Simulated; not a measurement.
# BaTiO3: scans of the energy surface

Aim: for BaTiO3, disturb the structure and relax it again and break the symmetry and see whether a relaxation comes back.

Computed with an electronic-structure code (DFT r2SCAN, scalar-relativistic, plane waves, PAW, unless a step's input says otherwise).

1 further run of the same task is left out (set aside as unsound or not needed). Runs told in other sessions of the task aren't counted.

## Step 1: The starting structure

The structure is trigonal, space group R3m (No. 160). The conventional cell has a = 5.680 Å, b = 5.680 Å, c = 6.994 Å, α = 90.00°, β = 90.00°, γ = 120.00°. Ba (site symmetry 3m) is surrounded by 12 O at 2.78 to 2.93 Å. Around Ti (site symmetry 3m) lie 6 O at 1.87 to 2.16 Å. 

As a file:

```
CELL_PARAMETERS angstrom
2.84005 1.63971 2.33143
-2.84005 1.63971 2.33143
0.00000 -3.27941 2.33143
ATOMIC_POSITIONS crystal
Ba 0.00279 0.00279 0.00279
Ti 0.51625 0.51625 0.51625
O 0.48975 0.48975 0.98016
O 0.48975 0.98016 0.48975
O 0.98016 0.48975 0.48975
```

It is the result of an earlier relaxation at this level (volume 13.03 Å³/atom; gap on the mesh: 2.87 eV).

## Step 2: Zero of the scan

File input.yaml:

```yaml
crystal:
  lattice:
    - [2.8400536804, 1.6397057569, 2.3314328329]
    - [-2.8400536804, 1.6397057569, 2.3314328329]
    - [0.0, -3.2794115138, 2.3314328329]
  atoms:
    - { symbol: Ba, position: [0.002785105, 0.002785105, 0.002785105] }
    - { symbol: Ti, position: [0.5162478472, 0.5162478472, 0.5162478472] }
    - { symbol: O, position: [0.4897536547, 0.4897536547, 0.9801597382] }
    - { symbol: O, position: [0.4897536547, 0.9801597382, 0.4897536547] }
    - { symbol: O, position: [0.9801597382, 0.4897536547, 0.4897536547] }
basis:
  ecutwfc: 500
kpoints:
  mp_grid: { grid: [6, 6, 6] }
hamiltonian:
  xc: r2scan
scf:
  occupations: { method: gaussian, width: 0.05 }
output:
  forces: true
  stress: true
  eigenvalues: true
```

Command:

```console
$ dft run input.yaml --threads 1 --pin off --max-ram 2560MiB --backend cpu --events-out ev --progress --plain --runs-dir out
```

What it wrote, cut to the lines that bear on the results:

```text
Warning: RAYON_NUM_THREADS=1 ignored (pool sized by the plan → 1); use --threads N
[...]
Pseudopotentials: kind: paw
Pseudopotential: Ba, paw, valence charge 10, recommended cutoff 500 eV (meta_gga), Ba.paw
Pseudopotential: Ti, paw, valence charge 12, recommended cutoff 500 eV (meta_gga), Ti.paw
Pseudopotential: O, paw, valence charge 6, recommended cutoff 500 eV (meta_gga), O.paw
Functional definition: r2SCAN
[...]
Crystal: 5 atoms, lattice volume = 65.143 Å³
Basis set: ecut = 500 eV, 1659 PW (Γ), exchange–correlation on 120×120×120 points (64 copies of the dense FFT grid, shifted against one another)
Bands: 25, of which v1, the nominal top of the filled ones, is band 20 counted from 1 (19 counted from 0)
[...]
SCF converged after 7 iterations
Free energy (F): -10183.837529 eV
[...]
E sigma→0 (E₀):  -10183.837529 eV
Fermi energy:    11.137740 eV
[...]
--- Forces (eV/Å), atoms counted from 1 ---
  atom   1  Ba     0.00000000    -0.00000000    -0.00000876
  atom   2  Ti     0.00000000     0.00000000     0.00014960
  atom   3  O      0.00000000     0.00008337    -0.00007337
  atom   4  O      0.00007220    -0.00004168    -0.00007337
  atom   5  O     -0.00007220    -0.00004168    -0.00007337
[...]
--- Stress (GPa, compression-positive) ---
       -0.004371      -0.000000      -0.000000
       -0.000000      -0.004371       0.000000
       -0.000000       0.000000      -0.004967
  P = ⅓ Tr σ = -0.0046 GPa (-0.046 kbar)
--- Band table (eV; the first three rows and the last of 32) ---
[... band rows left out ...]
[...]
```

It took 14 s on 1 thread of Arm Neoverse V1, shared host; peak memory 0.44 GiB.

Reference values: F = -10183.8375 eV; pressure 0.00 GPa; largest force 0.000 eV/Å; gap on the mesh 2.87 eV.

## Step 3: The disturbance

All atoms moved at random, sigma 0.1 Å a component. Displacements in the unstrained cell, with the mean shift removed:

```tsv
atom	ux (Å)	uy (Å)	uz (Å)
Ba1	0.002	-0.001	0.064
Ti2	0.069	-0.095	0.002
O3	-0.115	0.106	-0.055
O4	0.097	0.029	0.048
O5	-0.054	-0.038	-0.059
```

## Step 4: The disturbed cell, one point

File input.yaml:

```yaml
crystal:
  lattice:
    - [2.8400536804, 1.6397057569, 2.3314328329]
    - [-2.8400536804, 1.6397057569, 2.3314328329]
    - [0.0, -3.2794115138, 2.3314328329]
  atoms:
    - { symbol: Ba, position: [0.0122363746, 0.0114803363, 0.0122658536] }
    - { symbol: Ti, position: [0.5190421016, 0.4945835956, 0.535852265] }
    - { symbol: O, position: [0.4723804957, 0.5128495258, 0.9508287212] }
    - { symbol: O, position: [0.5167081648, 0.9728115094, 0.4905999888] }
    - { symbol: O, position: [0.9583328631, 0.4869750326, 0.4891531711] }
basis:
  ecutwfc: 500
kpoints:
  mp_grid: { grid: [6, 6, 6] }
hamiltonian:
  xc: r2scan
scf:
  occupations: { method: gaussian, width: 0.05 }
output:
  forces: true
  stress: true
  eigenvalues: true
```

Command:

```console
$ dft run input.yaml --threads 1 --pin off --max-ram 2560MiB --backend cpu --events-out ev --progress --plain --runs-dir out
```

What it wrote, cut to the lines that bear on the results:

```text
Warning: RAYON_NUM_THREADS=1 ignored (pool sized by the plan → 1); use --threads N
[...]
[... 5 set-up lines as earlier in the session ...]
[...]
Crystal: 5 atoms, lattice volume = 65.143 Å³
[...]
  atom   2  Ti    -0.71552986     2.32468624    -1.93817378
  atom   3  O      0.32464264    -3.21677077     1.61325815
  atom   4  O     -1.38206158     0.30873740    -0.11451310
  atom   5  O      1.60553953     0.89883220     0.89533019
[...]
--- Stress (GPa, compression-positive) ---
        6.076051       2.188403       2.282032
        2.188405      13.834453      -5.192745
        2.282029      -5.192747       7.307912
  P = ⅓ Tr σ = 9.0728 GPa (90.728 kbar)
--- Band table (eV; the first three rows and the last of 112) ---
[... band rows left out ...]
[...]
```

Wall time 48 s (1 thread of Arm Neoverse V1, shared host); peak memory 0.53 GiB.

(Part 1 of 3 ends here.)
